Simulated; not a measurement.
# Db³⁺ in [Rn] 5f14 6d2: an all-electron calculation

Wanted: eigenvalues, radial structure and energy terms of the dubnium ion Db3+.

Program: a radial shooting solver on a logarithmic mesh, Libxc functionals. Level of theory: scalar-relativistic Kohn-Sham, PBE, spin-unpolarised, spherical densities, point nucleus. These are calculated values, not measurements, unless marked.

### 1 The system

| Property | Result |
| --- | --- |
| element | dubnium (Z = 105) |
| charge | +3 |
| electrons | 102 |
| configuration | [Rn] 5f14 6d2 |

The outer shells:

Db³⁺
```
[Rn] core
5f [↑↓][↑↓][↑↓][↑↓][↑↓][↑↓][↑↓]
6d [↑ ][↑ ][  ][  ][  ]
```

In the logs a row gives level, spin channel, occupation and eigenvalue; Etot, Ekin, Encl (electron-nucleus), Eh (Hartree) and Exc are energies, all in hartree; err is the last residual, it the number of iterations.

### 2 The calculation

Settings of this run:

```text
Z 105
configuration [Rn] 5f14 6d2
relativity scalar-relativistic
functional pbe,pbe
spin unpolarised
nucleus point
c 137.035999084
```

The log of the run:

```text
1s      1   2.0000       -5968.25071846
2s      1   2.0000       -1178.71157126
2p      1   6.0000        -919.69325305
3s      1   2.0000        -310.44536652
3p      1   6.0000        -240.71029488
3d      1  10.0000        -193.29027792
4s      1   2.0000         -85.86119535
4p      1   6.0000         -63.27424974
4d      1  10.0000         -45.19987842
4f      1  14.0000         -27.52581977
5s      1   2.0000         -21.34685301
5p      1   6.0000         -14.00705300
5d      1  10.0000          -7.65837922
5f      1  14.0000          -1.86061223
6s      1   2.0000          -4.10003442
6p      1   6.0000          -2.34243699
6d      1   2.0000          -1.00425410
Etot -39517.850825817884
Ekin 50226.97659658767
Encl -103393.22036803912
Eh 14251.918363118351
Exc -603.5254174847873
err 5.923272553882584e-09
it 16
```

### 3 Shells

Radial moments (bohr):

```tsv
level	occupation	energy (eV)	<r>	outermost maximum (interpolated)	90 % within	nodes
1s	2	-162404	0.01100	0.00617	0.0207	0
2s	2	-32074	0.04617	0.0386	0.0727	1
2p	6	-25026	0.04521	0.0348	0.0743	0
3s	2	-8447.6	0.1199	0.111	0.177	2
3p	6	-6550.1	0.1279	0.118	0.192	1
3d	10	-5259.7	0.1173	0.0969	0.181	0
4s	2	-2336.4	0.2566	0.246	0.367	3
4p	6	-1721.8	0.2835	0.270	0.408	2
4d	10	-1230.0	0.2927	0.273	0.431	1
4f	14	-749.02	0.2806	0.232	0.428	0
5s	2	-580.88	0.5143	0.495	0.724	4
5p	6	-381.15	0.5895	0.561	0.836	3
5d	10	-208.40	0.6747	0.621	0.977	2
6s	2	-111.57	1.105	1.02	1.57	5
6p	6	-63.741	1.397	1.25	2.01	4
5f	14	-50.630	0.8954	0.722	1.39	1
6d	2	-27.327	2.064	1.72	3.08	3
```

The radial density on a logarithmic grid:

```tsv
r (bohr)	4πr²ρ (e/bohr)
0.000647	29.28
0.00102	48.41
0.00161	76.32
0.00254	111.6
0.00401	145.5
0.00632	160.2
0.00998	146.2
0.0157	139.0
0.0248	187.9
0.0392	210.6
0.0613	170.2
0.0968	212.2
0.153	147.1
0.241	161.6
0.380	73.82
0.600	60.31
0.946	29.74
1.49	10.66
2.35	1.733
3.72	0.1303
```

Slater integrals of the outer shells (eV):

```tsv
integral	shells	value
F0	6d, 6d	11.905
F2	6d, 6d	6.375
F4	6d, 6d	4.258
F0	6d, 5f	14.829
F2	6d, 5f	4.424
F4	6d, 5f	2.227
G1	6d, 5f	1.903
G3	6d, 5f	1.558
G5	6d, 5f	1.212
F0	6d, 6p	13.800
```

X-ray form factor f at sin θ/λ (1/Å): 0.05: 101.09, 0.15: 94.73, 0.25: 85.38, 0.4: 71.63, 0.6: 57.79, 1: 41.33, 1.5: 30.00.

### 4 Results

| quantity | value |
| --- | --- |
| total energy | -39517.8508 hartree |
| exchange-correlation share of it | 1.53 % |
| −T/E | 1.2710 |
| highest occupied level | 6d, -27.327 eV |
| most extended occupied level | 6d, <r> = 2.06 bohr |
| radius at density 0.001 e/bohr³ | 3.60 bohr |
| maxima of the radial density | 5 |
| ionisation energy, NIST | 33 (theory) eV |

The radial density shows 5 maxima for 6 occupied principal shells; where shells overlap, one shows as a shoulder or not at all. −T/E is 1.271: with relativity the kinetic term as defined here no longer equals −E. Minus the highest eigenvalue, 27.327 eV, is 83 % of the tabulated ionisation energy (33 eV); the potential of a semilocal functional falls off too fast, so its top eigenvalue is too shallow. Spin polarisation and multiplet splitting are left out. Spin-orbit splitting is averaged out at the scalar-relativistic level.

Cost: the run behind this took 0.21 s of wall time on one thread (processor not recorded).
